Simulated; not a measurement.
# Sc5Te: properties of a relaxed candidate

Aim: for this structure of Sc5Te, see whether it has a gap, which orbitals make up the states near it and how charge is shared, tighten the relaxation, test it by its phonons and repeat the electronic structure at other levels of theory.

Computed with an electronic-structure code (DFT PBE, scalar-relativistic, plane waves, PAW, unless a step names another level, unless a step's input says otherwise).

2 further runs of the same task are left out: 1 that didn't finish, 1 set aside as unsound or not needed. Runs told in other sessions of the task aren't counted.

**1. The system as given**

It takes space group P4/mmm (No. 123, tetragonal). The conventional cell has a = 3.787 Å, b = 3.787 Å, c = 10.042 Å, α = 90.00°, β = 90.00°, γ = 90.00°. Around Sc (site symmetry 4mm) lie 9 Sc at 3.16 to 3.35 Å and 1 Te at 3.34 Å. Sc (site symmetry 4mm) has 4 Te at 3.11 Å and 6 Sc at 3.17 to 3.44 Å in its first shell of neighbours. Sc (site symmetry 4/mmm) has 10 Sc at 3.16 to 3.44 Å in its first shell of neighbours. Around Te (site symmetry 4/mmm) lie 10 Sc at 3.11 to 3.34 Å.

As a file:

```
CELL_PARAMETERS angstrom
3.78680 0.00000 0.00000
0.00000 3.78680 0.00000
0.00000 0.00000 10.04213
ATOMIC_POSITIONS crystal
Sc 0.50000 0.50000 0.33298
Sc 0.50000 0.50000 0.66702
Sc 0.00000 0.00000 0.15762
Sc 0.00000 0.00000 0.84238
Sc 0.00000 0.00000 0.50000
Te 0.50000 0.50000 0.00000
```

It is the end of an earlier relaxation with the same method, from a database cell with other species swapped in; it needn't be the stable form of this composition. At a tolerance of 0.05 Å it has space group P4/mmm (No. 123); it has 24.00 Å³/atom, an uncorrected energy of -0.34 eV/atom over the elements.

**2. Electronic structure at the relaxed geometry**

The input, input.yaml:

```yaml
crystal:
  lattice:
    - [3.786800736, 0.0, 0.0]
    - [0.0, 3.786800736, 0.0]
    - [0.0, 0.0, 10.042133452]
  atoms:
    - { symbol: Sc, position: [0.5, 0.5, 0.3329780522] }
    - { symbol: Sc, position: [0.5, 0.5, 0.6670219478] }
    - { symbol: Sc, position: [0.0, 0.0, 0.1576156147] }
    - { symbol: Sc, position: [0.0, 0.0, 0.8423843853] }
    - { symbol: Sc, position: [0.0, 0.0, 0.5] }
    - { symbol: Te, position: [0.5, 0.5, 0.0] }
basis:
  ecutwfc: 420
kpoints:
  mp_grid: { grid: [10, 10, 4] }
  band_path:
    path:
      - [[0.0, 0.0, 0.0], [0.0, 0.5, 0.0], [0.5, 0.5, 0.0], [0.0, 0.0, 0.0], [0.0, 0.0, 0.5], [0.0, 0.5, 0.5], [0.5, 0.5, 0.5], [0.0, 0.0, 0.5]]
      - [[0.0, 0.5, 0.0], [0.0, 0.5, 0.5]]
      - [[0.5, 0.5, 0.0], [0.5, 0.5, 0.5]]
    npoints: 14
hamiltonian:
  xc: pbe
scf:
  occupations: { method: gaussian, width: 0.1 }
  n_extra_bands: 15
output:
  forces: true
  stress: true
  eigenvalues: true
  populations: true
  dos: { projected: true, de: 0.02, nscf_kmesh: { grid: [12, 12, 5] } }
  bader: true
  write_density: true
  write_potential: true
  elf: true
  volumetric_format: npy
```

The run is started by

```console
> dft run input.yaml --threads 1 --pin off --max-ram 2560MiB --backend cpu --events-out ev --progress --plain --runs-dir out
```

Output:

```text
Warning: RAYON_NUM_THREADS=1 ignored (pool sized by the plan → 1); use --threads N
scf.n_extra_bands = 15 over 36 filled bands (N_el = 71.0): the run solves 51 bands
Engine: dft, aarch64-unknown-linux-gnu
Pseudopotentials: kind: paw
Pseudopotential: Sc, paw, valence charge 11, recommended cutoff 420 eV (normal), Sc.paw
Pseudopotential: Te, paw, valence charge 16, recommended cutoff 420 eV (normal), Te.paw
Functional definition: PBE
  parameter kappa = 0.804
  parameter beta = 0.06672455060314922
  exchange = pbe_x(kappa = kappa, mu = beta*pi^2/3)
  correlation = pbe_c(beta = beta)
Crystal: 6 atoms, lattice volume = 144.003 Å³
Basis set: ecut = 420 eV, 2777 PW (Γ), exchange–correlation on 54×54×144 points (8 copies of the dense FFT grid, shifted against one another)
Bands: 51, of which v1, the nominal top of the filled ones, is band 36 counted from 1 (35 counted from 0)
Symmetry: 16 space group operations
Space group: P4/mmm (ITA 123), of the structure as read, at distance tolerance 5.2e-5 Å
k-points: 63 of 400
Non-local potential: Sc, projectors of the file, l = 0: 3, l = 1: 2, l = 2: 3, l = 3: 1
Non-local potential: Te, projectors of the file, l = 0: 2, l = 1: 2, l = 2: 2, l = 3: 2
PAW form: soft (Blöchl's): semilocal exchange-correlation on the pseudo side does not see the compensation charge
PAW one-centre angular grid: Sc, 590 points (default); XC on 64 Gauss nodes
PAW one-centre angular grid: Te, 590 points (default); XC on 64 Gauss nodes
Initial density: superposition of atomic densities (neutral atoms: chi_scale 0, normalization atom), corrected by the library's trained network
Initial wavefunctions: pseudopotential atomic-orbital guess
Functional: x = pbe(κ = 0.804, μ = 0.2195149727645171), c = pbe(β = 0.06672455060314922)
SCF iter   1: F=—  HF=-17661.071733 eV  |F-HF|=—  |Δ(HF+E_count)|=         —  Δρ=5.68e-3  dr2=1.25e-1  ethr=1.77e-3  ⟨swp⟩=6.1  Hψ=13238  notcnv=0
preconditioner: auto → Kerker (q_TF=auto, 2.425 Å⁻¹)  [metal: Δε(μ)=0.001 eV  Ē_g=4.750 eV  σ=0.100 eV  W_gap=0.00  n_scr=30 (ndim 8)  ℏωp=14.2 eV  f_vac=0.000  D(μ)=8.28/eV (n_scr^D=74)]
SCF iter   2: F=—  HF=-17661.061504 eV  |F-HF|=—  |Δ(HF+E_count)|=   1.02e-2  Δρ=2.91e-3  dr2=2.89e-2  ethr=1.77e-4  ⟨swp⟩=1.1  Hψ=3722  notcnv=0  defer=6
SCF iter   3: F=—  HF=-17661.059374 eV  |F-HF|=—  |Δ(HF+E_count)|=   2.13e-3  Δρ=7.07e-4  dr2=2.74e-3  ethr=4.07e-5  ⟨swp⟩=2.0  Hψ=3086  notcnv=0  defer=6
SCF iter   4: F=—  HF=-17661.059263 eV  |F-HF|=—  |Δ(HF+E_count)|=   1.11e-4  Δρ=3.01e-4  dr2=1.63e-4  ethr=3.86e-6  ⟨swp⟩=1.4  Hψ=3031  notcnv=0  defer=6
SCF iter   5: F=—  HF=-17661.059240 eV  |F-HF|=—  |Δ(HF+E_count)|=   2.26e-5  Δρ=8.16e-5  dr2=4.20e-5  ethr=2.30e-7  ⟨swp⟩=2.0  Hψ=4690  notcnv=0  defer=6
SCF iter   6: F=—  HF=-17661.059183 eV  |F-HF|=—  |Δ(HF+E_count)|=   5.73e-5  Δρ=2.29e-5  dr2=1.98e-6  ethr=5.92e-8  ⟨swp⟩=1.0  Hψ=2845  notcnv=0  defer=22
SCF iter   7: F=-17661.059183 eV  HF=-17661.059183 eV  |F-HF|=1.49e-8  |Δ(HF+E_count)|=   1.50e-7  Δρ=3.72e-6  dr2=2.80e-8  ethr=1.41e-10  ⟨swp⟩=12.5  Hψ=22132  notcnv=0
SCF 1 converged in 7 iterations: F = -17661.059183 eV  dr2 = 2.80e-8
NSCF: frozen V_eff on 129 k-points
NSCF: frozen V_eff on 84 k-points
SCF converged after 7 iterations
Free energy (F): -17661.059183 eV
Harris-Foulkes:  -17661.059183 eV  (|F-HF|=1.49e-8)
Internal energy: -17661.014725 eV  (E = F + TS)
E sigma→0 (E₀):  -17661.036954 eV
Entropy (-TS):   -0.044458 eV (-7.410 meV/atom)
Fermi energy:    10.597203 eV
--- Per-component energies (eV) ---
  E_band       = -1031.272402
  E_kinetic    = 1485.085480
  E_local      = -5339.246212  (includes V_loc(G=0)·N_el)
  E_nonlocal   = 106.018601
  E_hartree    = 2214.827323
  E_xc         = -646.606470
  E_vxc        = -750.928144  (∫ρ·V_xc dr)
  E_paw        = -9440.806519  (= ΣΔE_a)
  E_vpaw       = -961.854508  (= ΣTr[D̂ρ^β])
  E_aug_tail   = -0.000138  (compensation charges beyond the density's cutoff)
  E_ewald      = -6040.286790
  E_smearing   = -0.044458  (= −TS)
  E_closure    = 0.000000  (closes the sum)
  Σ components = -17661.059183   (vs F -17661.059183, Δ=0.00e0)
--- Forces (eV/Å), atoms counted from 1 ---
  atom   1  Sc     0.00000000     0.00000000    -0.00279518
  atom   2  Sc     0.00000000     0.00000000     0.00279518
  atom   3  Sc     0.00000000     0.00000000     0.00173983
  atom   4  Sc     0.00000000     0.00000000    -0.00173983
  atom   5  Sc     0.00000000     0.00000000     0.00000000
  atom   6  Te     0.00000000     0.00000000     0.00000000
  max |Σ_I F_I| component: 4.34e-19 eV/Å
--- Stress (GPa, compression-positive) ---
       -0.008127       0.000000       0.000000
        0.000000      -0.008127       0.000000
        0.000000       0.000000      -0.026773
  P = ⅓ Tr σ = -0.0143 GPa (-0.143 kbar)
--- Band table (eV; the first three rows and the last of 63) ---
  k-point 0: bands = ["-39.1444", "-39.1288", "-38.9794", "-38.8969", "-38.8827", "-27.0254", "-27.0229", "-27.0229", "-27.0023", "-27.0004", "-17.8182", "-17.8182", "-17.8002", "-17.7973", "-17.7973", "-17.6580", "-17.6393", "-17.6393", "-17.6339", "-17.6064", "-17.4684", "-17.4684", "-17.4464", "-17.4037", "-17.4037", "-2.2281", "4.9696", "6.0539", "8.3557", "8.3557", "8.4797", "9.3057", "9.3325", "9.8203", "10.1556", "10.5267", "11.7520", "11.8522", "11.8522", "12.1086", "12.1086", "12.1810", "12.2193", "12.2962", "12.2962", "12.3402", "12.6353", "13.2056", "13.2056", "13.2626", "13.3785"]
  k-point 1: bands = ["-39.1443", "-39.1290", "-38.9793", "-38.8970", "-38.8827", "-27.0254", "-27.0229", "-27.0229", "-27.0023", "-27.0004", "-17.8167", "-17.8167", "-17.7998", "-17.7992", "-17.7992", "-17.6713", "-17.6388", "-17.6388", "-17.6339", "-17.5877", "-17.4688", "-17.4688", "-17.4522", "-17.4036", "-17.4036", "-2.2276", "4.8705", "6.3196", "8.0848", "8.3556", "8.3556", "9.3903", "9.4208", "9.9066", "9.9124", "10.8241", "11.7716", "11.8893", "11.8893", "12.1319", "12.1319", "12.1409", "12.1519", "12.2481", "12.2481", "12.3038", "12.7099", "13.0124", "13.0124", "13.2736", "13.3588"]
  k-point 2: bands = ["-39.1441", "-39.1292", "-38.9793", "-38.8971", "-38.8826", "-27.0254", "-27.0229", "-27.0229", "-27.0024", "-27.0004", "-17.8147", "-17.8147", "-17.8015", "-17.8015", "-17.7994", "-17.6806", "-17.6383", "-17.6383", "-17.6339", "-17.5720", "-17.4692", "-17.4692", "-17.4590", "-17.4034", "-17.4034", "-2.2272", "4.7924", "6.6547", "7.6670", "8.3555", "8.3555", "9.4955", "9.5004", "9.6924", "9.9685", "11.0816", "11.7962", "11.9137", "11.9452", "11.9452", "12.0904", "12.1324", "12.1324", "12.2068", "12.2068", "12.4640", "12.7770", "12.8834", "12.8834", "13.2203", "13.4357"]
  k-point 62: bands = ["-39.1356", "-39.1204", "-38.9527", "-38.9009", "-38.8938", "-27.0251", "-27.0251", "-27.0208", "-27.0068", "-26.9875", "-17.8731", "-17.8731", "-17.8648", "-17.8648", "-17.7771", "-17.7067", "-17.7067", "-17.6228", "-17.6126", "-17.5515", "-17.5318", "-17.5000", "-17.5000", "-17.3999", "-17.3999", "-0.8611", "5.4235", "5.4235", "6.4793", "9.2581", "9.3870", "9.6286", "10.3067", "10.3067", "10.4178", "10.4178", "10.6133", "10.6133", "11.1203", "11.1203", "11.1705", "11.3025", "12.5473", "12.5473", "13.0747", "13.1081", "13.2655", "13.3596", "13.5471", "13.5755", "13.6034"]
--- Löwdin populations: 6 sites ---
  site symbol       q [e]
     0     Sc     10.8013
     1     Sc     10.8013
     2     Sc     10.7698
     3     Sc     10.7698
     4     Sc     10.8072
     5     Te     16.2772
  spilling = 0.010890 (of n_electrons = 71.000000)
--- Bader charges: 6 sites ---
  site symbol  charge [e]  shift [e] shared [e]
     0     Sc      0.2699     0.0000     0.1839
     1     Sc      0.2703     0.0000     0.1843
     2     Sc      0.4425     0.0002     0.3842
     3     Sc      0.4425     0.0002     0.3842
     4     Sc      0.4086     0.0000     0.3994
     5     Te     -1.5231     0.0004    -1.5360
  maxima off the nuclei: 4, with 0.3108 electrons
  on the straight line to a nucleus their density falls by 5.0e-4 of itself; PAW files or a low cutoff
  can make one that falls by little (a run on other files and one at a higher cutoff tell): if they did, read the shared
  charge, to which what the maxima have on the atom's side is counted
  estimated error of the sums over rays = 7.9e-4 e
```

It took 2.2 min on 1 thread of Arm Neoverse V1, shared host; peak memory 0.79 GiB.

Per atom:

```
atom  Löwdin electrons
 Sc1             10.80
 Sc2             10.80
 Sc3             10.77
 Sc4             10.77
 Sc5             10.81
 Te6             16.28
```

The Löwdin counts miss 0.77 of the 71 electrons, which the atomic orbitals do not span, so they are no charges.

From bands.tsv, the levels nearest the Fermi level at the path's corners, in eV from the Fermi level:

```tsv
point	band 32	band 33	band 34	band 35	band 36	band 37	band 38	band 39
Γ	-1.29	-1.26	-0.78	-0.44	-0.07	1.16	1.25	1.25
X	-1.69	-1.48	-0.51	0.16	0.35	0.37	0.48	0.58
M	-0.42	-0.25	-0.25	-0.14	-0.14	-0.04	-0.04	0.13
Γ	-1.29	-1.26	-0.78	-0.44	-0.07	1.16	1.25	1.25
Z	-1.10	-1.10	-0.91	-0.63	0.48	1.20	1.32	1.35
R	-1.82	-1.60	-0.34	0.11	0.18	0.18	0.43	0.50
A	-0.97	-0.29	-0.29	-0.18	-0.18	0.02	0.02	0.52
Z	-1.10	-1.10	-0.91	-0.63	0.48	1.20	1.32	1.35
X	-1.69	-1.48	-0.51	0.16	0.35	0.37	0.48	0.58
R	-1.82	-1.60	-0.34	0.11	0.18	0.18	0.43	0.50
M	-0.42	-0.25	-0.25	-0.14	-0.14	-0.04	-0.04	0.13
A	-0.97	-0.29	-0.29	-0.18	-0.18	0.02	0.02	0.52
```

States per cell in windows of 1 eV, from dos.tsv and pdos.tsv (zero at the Fermi level):

```csv
from,to,total,Sc 4s,Sc 3d,Te 5p
-6,-5,1.79,0.39,0.18,1.16
-5,-4,2.53,0.49,0.36,1.59
-4,-3,1.40,0.46,0.24,0.64
-3,-2,2.31,0.84,0.58,0.81
-2,-1,3.84,1.23,2.32,0.13
-1,0,7.00,0.51,5.76,0.13
0,1,9.57,0.25,8.56,0.05
1,2,7.94,0.21,7.07,0.13
```

The solved bands begin to run out at 2.7 eV, so nothing above is shown.

A further 52 or so states lie below the table's range.

Density in a lattice plane of the grid's cell (edges 3.79 and 10.04 Å, at 0.500 of the third edge), which holds Sc and Te.

Values in e/Å³, 12 rows by 6 columns:
```
 0.09  0.18  0.53  1.03  0.53  0.18
 0.10  0.11  0.13  0.15  0.13  0.11
 0.13  0.13  0.29  0.94  0.29  0.13
 0.12  0.16  2.78  7.39  2.78  0.16
 0.11  0.12  0.29  0.89  0.29  0.12
 0.12  0.12  0.13  0.13  0.13  0.12
 0.11  0.12  0.29  0.89  0.29  0.12
 0.12  0.16  2.78  7.39  2.78  0.16
 0.13  0.13  0.29  0.94  0.29  0.13
 0.10  0.11  0.13  0.15  0.13  0.11
 0.09  0.18  0.53  1.03  0.53  0.18
 0.11  0.31  3.46 16.31  3.46  0.31
```
Columns run along the first of these edges and rows up along the second, over one cell in 6 and 12 even steps from the bottom left corner. Atoms in the plane (fractional): Sc at (0.50, 0.33), Sc at (0.50, 0.67), Te at (0.50, 0.00).

ELF in the same plane.

Ten even steps from ' ' (0.01) to '@' (0.83):
```
..==##++--..--++##==
..--**##******##**--
======++++**++++====
%%##++::..  ..::++##
@@%%--..==**==..--%%
@@**..**%%**%%**..**
##==..####::####..==
##++..::**%%**::..++
####**--......--**##
%%%%%%##++==++##%%%%
####**--......--**##
##++..::**%%**::..++
##==..####::####..==
@@**..**%%**%%**..**
@@%%--..==**==..--%%
%%##++::..  ..::++##
======++++**++++====
..--**##******##**--
..==##++--..--++##==
..==**==      ==**==
```
Columns run along the first of these edges and rows up along the second, over one cell in 10 and 20 even steps from the bottom left corner. Atoms in the plane (fractional): Sc at (0.50, 0.33), Sc at (0.50, 0.67), Te at (0.50, 0.00).

Both are smooth fields of the valence electrons: close to the nuclei they are not physical.

Outside the cores ELF peaks at 0.83 between the atoms, 2.0 Å from Sc; 0.70 on the Te–Sc line, 1.3 Å from Te.

[end of part 1 of 4]
